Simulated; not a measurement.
# CH2BNO: single points with varied inputs

How do the results and run time of CH2BNO respond when the settings are drawn wide?

Program: an electronic-structure code, Gaussian basis. Level of theory: the settings change from run to run. These are calculated values, not measurements.

**1. The geometry**

The geometry comes from an earlier relaxation with PBE0-D4 in a triple-zeta def2 set; it is a stationary point.

SMILES `OC1=NB1`, 6 atoms, charge 0, spin multiplicity 1.

Atoms are counted from 1 here; the program's logs count them from 0.

Bond lengths: O1–C2 1.307 Å, O1–H5 0.971 Å, C2–N3 1.301 Å, C2–B4 1.444 Å, N3–B4 1.426 Å, B4–H6 1.180 Å. Angles: C2–O1–H5 108.4°, O1–C2–N3 132.6°, O1–C2–B4 165.1°, N3–C2–B4 62.3°, C2–N3–B4 63.8°, C2–B4–N3 53.9°, C2–B4–H6 161.3°, N3–B4–H6 144.8°.

**2. PBE-QIDH/def2-SVP**

Set apart from the defaults: relativity set to none.

The input, in.yaml:

```yaml
crystal:
  periodic: [false, false, false]
  atoms:
    - {symbol: O, position_ang: [0.725679, 0.550863, -1.320143]}
    - {symbol: C, position_ang: [0.163553, 0.142348, -0.212969]}
    - {symbol: N, position_ang: [-0.597438, -0.876246, 0.063906]}
    - {symbol: B, position_ang: [-0.288566, -0.005952, 1.150646]}
    - {symbol: H, position_ang: [0.489615, -0.068495, -2.030147]}
    - {symbol: H, position_ang: [-0.450643, 0.193482, 2.302407]}
basis:
  gaussian: {orbitals: def2-SVP}
hamiltonian: {xc: {name: PBE-QIDH}, pseudopotentials: {relativity: none}}
output: {forces: true}
```

Launch:

```sh
> dft run in.yaml --threads 2 --pin off --events-out ev --progress --plain --max-ram 4352MiB
```

Log, shortened:

```text
Functional definition: PBE-QIDH
  name "PBE-QIDH"
  cite "Brémond, Sancho-García, Pérez-Jiménez & Adamo, J. Chem. Phys. 141, 031101 (2014) doi:10.1063/1.4890314"
  cite "Perdew, Burke & Ernzerhof, Phys. Rev. Lett. 77, 3865 (1996) doi:10.1103/PhysRevLett.77.3865"
[...]
664 factors; integrals over basis functions are off by at most 1.2e-3 eV
[...]
mean field -5263.78810243 eV, -193.4406448407 hartree, gradient 3.4e-6 eV, S^2 0.000000; 0 other end points of the search recorded, 0 dependent functions left out
4 core orbitals not correlated: weight in the atoms' cores, before any rotation towards them, 1.000 or more for the frozen orbitals, at most 0.000 for the correlated occupied ones
reference -5263.78811050 eV, -193.4406451372 hartree; 10, 10 occupied and 52, 52 virtual orbitals, 664 factors
second order -16.71449413 eV of doubles, -0.00000000 eV of singles
[...]
Total energy: -5269.35960855 eV, -193.6453939139 hartree
Atom 0 at     0.725679     0.550863    -1.320143 Å, force    -0.117367    -0.176674    -0.007877 eV/Å
Atom 1 at     0.163553     0.142348    -0.212969 Å, force     0.170395     0.109256    -0.374309 eV/Å
Atom 2 at    -0.597438    -0.876246     0.063906 Å, force    -0.003598    -0.001479     0.010504 eV/Å
Atom 3 at    -0.288566    -0.005952     1.150646 Å, force    -0.046637    -0.072796    -0.010517 eV/Å
Atom 4 at     0.489615    -0.068495    -2.030147 Å, force     0.025187     0.115071     0.203789 eV/Å
Atom 5 at    -0.450643     0.193482     2.302407 Å, force    -0.027981     0.026623     0.178410 eV/Å
Dipole moment:     0.096000     0.066259    -0.198139 e Å
```

Run time: 1.8 s. Hardware: 2 threads of Arm Neoverse V2, shared host.

Largest force 0.426 eV/Å, dipole 1.10 D.

**3. B2GP-PLYP/6-31G**

Options: unrestricted orbitals.

in.yaml, as its differences from that of step 2:

```diff
@@ -10,4 +10,4 @@
 basis:
-  gaussian: {orbitals: def2-SVP}
-hamiltonian: {xc: {name: PBE-QIDH}, pseudopotentials: {relativity: none}}
-output: {forces: true}
+  gaussian: {orbitals: 6-31G}
+magnetization: {spin_polarized: true, initial_magnetization: 0}
+hamiltonian: {xc: {name: B2GP-PLYP}}
```

The command is unchanged.

Log, shortened:

```text
Functional definition: B2GP-PLYP
  name "B2GP-PLYP"
  cite "Karton, Tarnopolsky, Lamère, Schatz & Martin, J. Phys. Chem. A 112, 12868 (2008) doi:10.1021/jp801805p"
  cite "Becke, Phys. Rev. A 38, 3098 (1988) doi:10.1103/PhysRevA.38.3098"
  cite "Lee, Yang & Parr, Phys. Rev. B 37, 785 (1988) doi:10.1103/PhysRevB.37.785"
[...]
524 factors; integrals over basis functions are off by at most 2.1e-4 eV
[...]
mean field -5266.00846533 eV, -193.5222416721 hartree, gradient 3.3e-6 eV, S^2 0.000000; 0 other end points of the search recorded, 0 dependent functions left out
4 core orbitals not correlated: weight in the atoms' cores, before any rotation towards them, 1.000 or more for the frozen orbitals, at most 0.000 for the correlated occupied ones
reference -5266.00854611 eV, -193.5222446408 hartree; 10, 10 occupied and 26, 26 virtual orbitals, 524 factors
second order -11.84341808 eV of doubles, -0.00000000 eV of singles
Total energy: -5270.27217662 eV, -193.6789301720 hartree
```

It took 0.7 s on 2 threads of Arm Neoverse V2, shared host.

⟨S²⟩ 0.000.

**4. PBE0/6-31G**

Set apart from the defaults: finite nuclei, D3(BJ) dispersion.

in.yaml, as its differences from that of step 3:

```diff
@@ -10,4 +10,3 @@
 basis:
-  gaussian: {orbitals: 6-31G}
-magnetization: {spin_polarized: true, initial_magnetization: 0}
-hamiltonian: {xc: {name: B2GP-PLYP}}
+  gaussian: {orbitals: 6-31G, nuclear_model: gaussian}
+hamiltonian: {xc: {name: PBE0}, dispersion: d3bj}
```

The command is unchanged.

Log:

```text
Functional definition: PBE0
  name "PBE0"
  cite "Adamo & Barone, J. Chem. Phys. 110, 6158 (1999) doi:10.1063/1.478522"
  cite "Perdew, Burke & Ernzerhof, Phys. Rev. Lett. 77, 3865 (1996) doi:10.1103/PhysRevLett.77.3865"
  parent pbe
  parameter a = 0.25
  parameter kappa = 0.804
  parameter beta = 0.06672455060314922
  exchange = (1 - a)*pbe_x(kappa = kappa, mu = beta*pi^2/3) + a*exact_x
  correlation = pbe_c(beta = beta)
524 factors; integrals over basis functions are off by at most 2.1e-4 eV
mean field evaluation 1: about -5269.0230 eV, gradient 4.4e1 eV
mean field evaluation 2: about -5264.8673 eV, gradient 6.1e1 eV
mean field evaluation 4: about -5272.8839 eV, gradient 3.9e0 eV
mean field evaluation 8: about -5272.8993 eV, gradient 5.3e-2 eV
mean field -5272.89931289 eV, -193.7754756491 hartree, gradient 1.3e-5 eV, S^2 0.000000; 0 other end points of the search recorded, 0 dependent functions left out
reference -5272.89932810 eV, -193.7754762083 hartree; 14, 14 occupied and 26, 26 virtual orbitals, 524 factors
Total energy: -5272.97042361 eV, -193.7780889200 hartree
```

Wall time 0.4 s (2 threads of Arm Neoverse V2, shared host).

**5. CCSD/6-31++G****

Set apart from the defaults: atoms shaken by 0.15 Å, high accuracy.

The input, in.yaml:

```yaml
crystal:
  periodic: [false, false, false]
  atoms:
    - {symbol: O, position_ang: [0.953591, 0.666647, -1.386518]}
    - {symbol: C, position_ang: [0.139344, 0.236143, -0.274219]}
    - {symbol: N, position_ang: [-0.357214, -1.135940, 0.164931]}
    - {symbol: B, position_ang: [-0.123391, -0.030549, 1.178176]}
    - {symbol: H, position_ang: [0.140453, -0.215631, -1.981061]}
    - {symbol: H, position_ang: [-0.486651, 0.154202, 2.311089]}
basis:
  gaussian: {orbitals: "6-31++G**"}
hamiltonian: {xc: {name: HF}}
correlation: {method: ccsd}
accuracy: high
```

The command is unchanged.

Log, shortened:

```text
Functional definition: HF
  name "HF"
  cite "Fock, Z. Phys. 61, 126 (1930) doi:10.1007/BF01340294"
  parent pbe
[...]
1830 factors; integrals over basis functions are off by at most 3.1e-9 eV
[...]
mean field -5247.14301944 eV, -192.8289493232 hartree, gradient 6.2e-8 eV, S^2 0.000000; 0 other end points of the search recorded, 0 dependent functions left out; unrestricted orbitals would lower it
4 core orbitals not correlated: weight in the atoms' cores, before any rotation towards them, 1.000 or more for the frozen orbitals, at most 0.000 for the correlated occupied ones
reference -5247.14301944 eV, -192.8289493232 hartree; 10, 10 occupied and 74, 74 virtual orbitals, 1830 factors
second order -16.48831643 eV of doubles, -0.00000000 eV of singles
cycle   1  -15.76304843 eV  change    7.3e-1 eV  update   1.4e-1
[...]
cycle  26  -16.63632385 eV  change    1.7e-9 eV  update   1.9e-9
Total energy: -5263.77934329 eV, -193.4403229483 hartree
```

It took 6 s on 2 threads of Arm Neoverse V2, shared host; peak memory 0.53 GiB.

T1 0.022.

**6. r2SCAN0/6-31G**

Options: D3(BJ) with three-body dispersion.

The input, in.yaml:

```yaml
crystal:
  periodic: [false, false, false]
  atoms:
    - {symbol: O, position_ang: [0.725679, 0.550863, -1.320143]}
    - {symbol: C, position_ang: [0.163553, 0.142348, -0.212969]}
    - {symbol: N, position_ang: [-0.597438, -0.876246, 0.063906]}
    - {symbol: B, position_ang: [-0.288566, -0.005952, 1.150646]}
    - {symbol: H, position_ang: [0.489615, -0.068495, -2.030147]}
    - {symbol: H, position_ang: [-0.450643, 0.193482, 2.302407]}
basis:
  gaussian: {orbitals: 6-31G}
hamiltonian: {xc: {name: r2SCAN0}, dispersion: d3bjatm}
output: {forces: true}
```

The command is unchanged.

Log, shortened:

```text
Functional definition: r2SCAN0
  name "r2SCAN0"
  cite "Bursch, Neugebauer, Ehlert & Grimme, J. Chem. Phys. 156, 134105 (2022) doi:10.1063/5.0086040"
  cite "Furness, Kaplan, Ning, Perdew & Sun, J. Phys. Chem. Lett. 11, 8208 (2020) doi:10.1021/acs.jpclett.0c02405"
  cite "Furness, Kaplan, Ning, Perdew & Sun, J. Phys. Chem. Lett. 11, 9248 (2020) doi:10.1021/acs.jpclett.0c03077"
  parent r2scan
[...]
524 factors; integrals over basis functions are off by at most 2.1e-4 eV
[...]
mean field -5275.19437212 eV, -193.8598175201 hartree, gradient 1.1e-5 eV, S^2 0.000000; 0 other end points of the search recorded, 0 dependent functions left out
[...]
reference -5275.19437620 eV, -193.8598176701 hartree; 14, 14 occupied and 26, 26 virtual orbitals, 524 factors
Total energy: -5275.21907356 eV, -193.8607252813 hartree
Atom 0 at     0.725679     0.550863    -1.320143 Å, force     0.248047     0.157588    -0.547303 eV/Å
Atom 1 at     0.163553     0.142348    -0.212969 Å, force     0.593879     1.045009     0.439760 eV/Å
Atom 2 at    -0.597438    -0.876246     0.063906 Å, force    -1.052385    -1.732775    -0.467436 eV/Å
Atom 3 at    -0.288566    -0.005952     1.150646 Å, force     0.020266     0.590633     1.471358 eV/Å
Atom 4 at     0.489615    -0.068495    -2.030147 Å, force     0.141405    -0.036529    -0.644506 eV/Å
Atom 5 at    -0.450643     0.193482     2.302407 Å, force     0.048787    -0.023926    -0.251874 eV/Å
Dipole moment:     0.069965     0.044987    -0.153008 e Å
```

It took 0.95 s on 2 threads of Arm Neoverse V2, shared host.

Largest force 2.081 eV/Å, dipole 0.84 D.

**7. PBE/def2-SVP**

Set apart from the defaults: coordinates scaled by 1.25.

The input, in.yaml:

```yaml
crystal:
  periodic: [false, false, false]
  atoms:
    - {symbol: O, position_ang: [0.907099, 0.688578, -1.650179]}
    - {symbol: C, position_ang: [0.204441, 0.177936, -0.266211]}
    - {symbol: N, position_ang: [-0.746797, -1.095307, 0.079882]}
    - {symbol: B, position_ang: [-0.360708, -0.007440, 1.438307]}
    - {symbol: H, position_ang: [0.612018, -0.085619, -2.537683]}
    - {symbol: H, position_ang: [-0.563304, 0.241852, 2.878008]}
basis:
  gaussian: {orbitals: def2-SVP}
hamiltonian: {xc: {name: PBE}}
```

Same command.

Log:

```text
Functional definition: PBE
  name "PBE"
  cite "Perdew, Burke & Ernzerhof, Phys. Rev. Lett. 77, 3865 (1996) doi:10.1103/PhysRevLett.77.3865"
  parent pbe
  parameter kappa = 0.804
  parameter beta = 0.06672455060314922
  exchange = pbe_x(kappa = kappa, mu = beta*pi^2/3)
  correlation = pbe_c(beta = beta)
743 factors; their error is unknown
mean field evaluation 1: about -5259.7038 eV, gradient 5.2e1 eV
mean field evaluation 2: about -5192.8930 eV, gradient 1.6e2 eV
mean field evaluation 4: about -5260.3891 eV, gradient 4.7e1 eV
mean field evaluation 8: about -5265.4833 eV, gradient 4.0e-1 eV
mean field evaluation 16: about -5265.4434 eV, gradient 5.2e-5 eV
mean field -5265.44339595 eV, -193.5014757554 hartree, gradient 5.2e-5 eV, S^2 0.000000; 0 other end points of the search recorded, 0 dependent functions left out
reference -5265.44342638 eV, -193.5014768739 hartree; 14, 14 occupied and 52, 52 virtual orbitals, 743 factors
Total energy: -5265.44342638 eV, -193.5014768739 hartree
```

Wall time 0.45 s (2 threads of Arm Neoverse V2, shared host).

**8. PBE/x2c-TZVPPall**

Options: D4 dispersion.

The input, in.yaml:

```yaml
crystal:
  periodic: [false, false, false]
  atoms:
    - {symbol: O, position_ang: [0.725679, 0.550863, -1.320143]}
    - {symbol: C, position_ang: [0.163553, 0.142348, -0.212969]}
    - {symbol: N, position_ang: [-0.597438, -0.876246, 0.063906]}
    - {symbol: B, position_ang: [-0.288566, -0.005952, 1.150646]}
    - {symbol: H, position_ang: [0.489615, -0.068495, -2.030147]}
    - {symbol: H, position_ang: [-0.450643, 0.193482, 2.302407]}
basis:
  gaussian: {orbitals: x2c-TZVPPall}
hamiltonian: {xc: {name: PBE}, dispersion: d4}
output: {forces: true}
```

Launched as before.

Log, shortened:

```text
Functional definition: PBE
  name "PBE"
  cite "Perdew, Burke & Ernzerhof, Phys. Rev. Lett. 77, 3865 (1996) doi:10.1103/PhysRevLett.77.3865"
  parent pbe
[...]
774 factors; their error is unknown
[...]
mean field -5280.40239719 eV, -194.0512089115 hartree, gradient 2.0e-5 eV, S^2 0.000000; 0 other end points of the search recorded, 0 dependent functions left out
[...]
reference -5280.40243377 eV, -194.0512102558 hartree; 14, 14 occupied and 138, 138 virtual orbitals, 774 factors
Total energy: -5280.48654827 eV, -194.0543014067 hartree
Relativity: scalar
Atom 0 at     0.725679     0.550863    -1.320143 Å, force     0.421226     0.565076    -0.149454 eV/Å
Atom 1 at     0.163553     0.142348    -0.212969 Å, force     0.278464     0.432286     0.054579 eV/Å
Atom 2 at    -0.597438    -0.876246     0.063906 Å, force    -0.563215    -0.871738    -0.104011 eV/Å
Atom 3 at    -0.288566    -0.005952     1.150646 Å, force     0.019473     0.201124     0.452124 eV/Å
Atom 4 at     0.489615    -0.068495    -2.030147 Å, force    -0.130200    -0.342217    -0.393711 eV/Å
Atom 5 at    -0.450643     0.193482     2.302407 Å, force    -0.025748     0.015469     0.140472 eV/Å
Dipole moment:     0.111160     0.091442    -0.190835 e Å
```

Wall time 1.3 s (2 threads of Arm Neoverse V2, shared host).

Largest force 1.043 eV/Å, dipole 1.15 D.

**9. wB97M-V/def2-mTZVP**

Options: charge +1, multiplicity 2, finite nuclei.

in.yaml, as its differences from that of step 8:

```diff
@@ -10,4 +10,6 @@
 basis:
-  gaussian: {orbitals: x2c-TZVPPall}
-hamiltonian: {xc: {name: PBE}, dispersion: d4}
+  gaussian: {orbitals: def2-mTZVP, nuclear_model: gaussian}
+total_charge: 1
+magnetization: {spin_polarized: true, initial_magnetization: 1}
+hamiltonian: {xc: {name: wB97M-V}}
 output: {forces: true}
```

The command is unchanged.

Log, shortened:

```text
Functional definition: wB97M-V
  name "wB97M-V"
  cite "Mardirossian & Head-Gordon, J. Chem. Phys. 144, 214110 (2016) doi:10.1063/1.4952647"
  cite "Becke, J. Chem. Phys. 107, 8554 (1997) doi:10.1063/1.475007"
  cite "Vydrov & Van Voorhis, J. Chem. Phys. 133, 244103 (2010) doi:10.1063/1.3521275"
  # Of w^i u^j: cxij and so on, Table III.
[...]
  gx(w, u) = 1 - cx + cx01*u + cx10*w
  gss(w, u) = css00 + css04*u^4 + css10*w + css20*w^2 + css43*w^4*u^3
  gos(w, u) = cos00 + cos10*w + (cos20 + cos21*u)*w^2 + (cos60 + cos61*u)*w^6
[...]
      + integral(e_c_pw_mod_opposite_spin*gos(b97_w_opposite, b97_u_opposite)) + vv10(b, c)
736 factors; their error is unknown
200 factors; integrals over basis functions are off by at most 1.4e-5 eV
[...]
mean field -5271.36468322 eV, -193.7190790490 hartree, gradient 8.9e-5 eV, S^2 0.753820; 2 other end points of the search recorded, 0 dependent functions left out
[...]
reference -5271.36471951 eV, -193.7190803827 hartree; 14, 13 occupied and 73, 74 virtual orbitals, 736 factors
Total energy: -5271.36471951 eV, -193.7190803827 hartree
Atom 0 at     0.725679     0.550863    -1.320143 Å, force    -0.311888     0.509698     2.547202 eV/Å
Atom 1 at     0.163553     0.142348    -0.212969 Å, force     0.905167    -1.468828    -7.364836 eV/Å
Atom 2 at    -0.597438    -0.876246     0.063906 Å, force     1.196758     2.294833     1.383592 eV/Å
Atom 3 at    -0.288566    -0.005952     1.150646 Å, force    -2.115192    -1.480196     4.315284 eV/Å
Atom 4 at     0.489615    -0.068495    -2.030147 Å, force     0.024939    -0.152397    -0.496667 eV/Å
Atom 5 at    -0.450643     0.193482     2.302407 Å, force     0.300215     0.296891    -0.384576 eV/Å
Dipole moment:    -0.100286    -0.089148     0.154982 e Å
```

It took 6 s on 2 threads of Arm Neoverse V2, shared host; peak memory 0.27 GiB.

Largest force 7.564 eV/Å, ⟨S²⟩ 0.754.

**10. SVWN5/pcseg-2**

in.yaml, as its differences from that of step 9:

```diff
@@ -10,6 +10,4 @@
 basis:
-  gaussian: {orbitals: def2-mTZVP, nuclear_model: gaussian}
-total_charge: 1
-magnetization: {spin_polarized: true, initial_magnetization: 1}
-hamiltonian: {xc: {name: wB97M-V}}
+  gaussian: {orbitals: pcseg-2}
+hamiltonian: {xc: {name: SVWN5}}
 output: {forces: true}
```

Same command.

Log, shortened:

```text
Functional definition: SVWN5
  name "SVWN5"
  cite "Dirac, Proc. Camb. Phil. Soc. 26, 376 (1930) doi:10.1017/S0305004100016108"
  cite "Slater, Phys. Rev. 81, 385 (1951) doi:10.1103/PhysRev.81.385"
  cite "Vosko, Wilk & Nusair, Can. J. Phys. 58, 1200 (1980) doi:10.1139/p80-159"
[...]
748 factors; their error is unknown
[...]
mean field -5240.07138878 eV, -192.5690716897 hartree, gradient 4.3e-5 eV, S^2 0.000000; 0 other end points of the search recorded, 0 dependent functions left out
[...]
reference -5240.07142934 eV, -192.5690731802 hartree; 14, 14 occupied and 134, 134 virtual orbitals, 748 factors
Total energy: -5240.07142934 eV, -192.5690731802 hartree
Atom 0 at     0.725679     0.550863    -1.320143 Å, force     0.045211     0.309015     0.636270 eV/Å
Atom 1 at     0.163553     0.142348    -0.212969 Å, force     0.182905     0.184301    -0.225855 eV/Å
Atom 2 at    -0.597438    -0.876246     0.063906 Å, force    -0.058810    -0.072540     0.038049 eV/Å
Atom 3 at    -0.288566    -0.005952     1.150646 Å, force     0.027892    -0.040223    -0.213959 eV/Å
Atom 4 at     0.489615    -0.068495    -2.030147 Å, force    -0.150630    -0.401180    -0.469229 eV/Å
Atom 5 at    -0.450643     0.193482     2.302407 Å, force    -0.046568     0.020627     0.234724 eV/Å
Dipole moment:     0.109887     0.092674    -0.182659 e Å
```

Wall time 0.8 s (2 threads of Arm Neoverse V2, shared host).

Largest force 0.709 eV/Å, dipole 1.12 D.

**11. The runs in one table**

| level | charge | multiplicity | geometry | functions | energy (eV) | time |
| --- | --- | --- | --- | --- | --- | --- |
| PBE-QIDH/def2-SVP | 0 | 1 | relaxed | 66 | -5269.360 | 1.8 s |
| B2GP-PLYP/6-31G | 0 | 1 | relaxed | 40 | -5270.272 | 0.7 s |
| PBE0/6-31G | 0 | 1 | relaxed | 40 | -5272.970 | 0.4 s |
| CCSD/6-31++G** | 0 | 1 | shaken | 88 | -5263.779 | 6 s |
| r2SCAN0/6-31G | 0 | 1 | relaxed | 40 | -5275.219 | 0.95 s |
| PBE/def2-SVP | 0 | 1 | scaled | 66 | -5265.443 | 0.45 s |
| PBE/x2c-TZVPPall | 0 | 1 | relaxed | 152 | -5280.487 | 1.3 s |
| wB97M-V/def2-mTZVP | 1 | 2 | relaxed | 87 | -5271.365 | 6 s |
| SVWN5/pcseg-2 | 0 | 1 | relaxed | 148 | -5240.071 | 0.8 s |

**12. What came out**

```
                                         quantity                value
                                             runs                    9
                                         quickest    PBE0/6-31G, 0.4 s
                                          slowest  CCSD/6-31++G**, 6 s
spread of total energies, same state and geometry              40.4 eV
                  dipole, same state and geometry       0.84 to 1.15 D
```

CCSD/6-31++G** took 15 times as long as PBE0/6-31G. The jobs differ in tasks and options as well as level. Total energies at one charge and spin differ by 40 eV between levels, so only differences within one level mean anything. At the PBE0-D4/def2-TZVP geometry and in the same state, runs without warnings or point charges leave forces up to 2.08 eV/Å (r2SCAN0/6-31G). At that geometry and state the dipole changes by 37 % between the lowest and highest value.
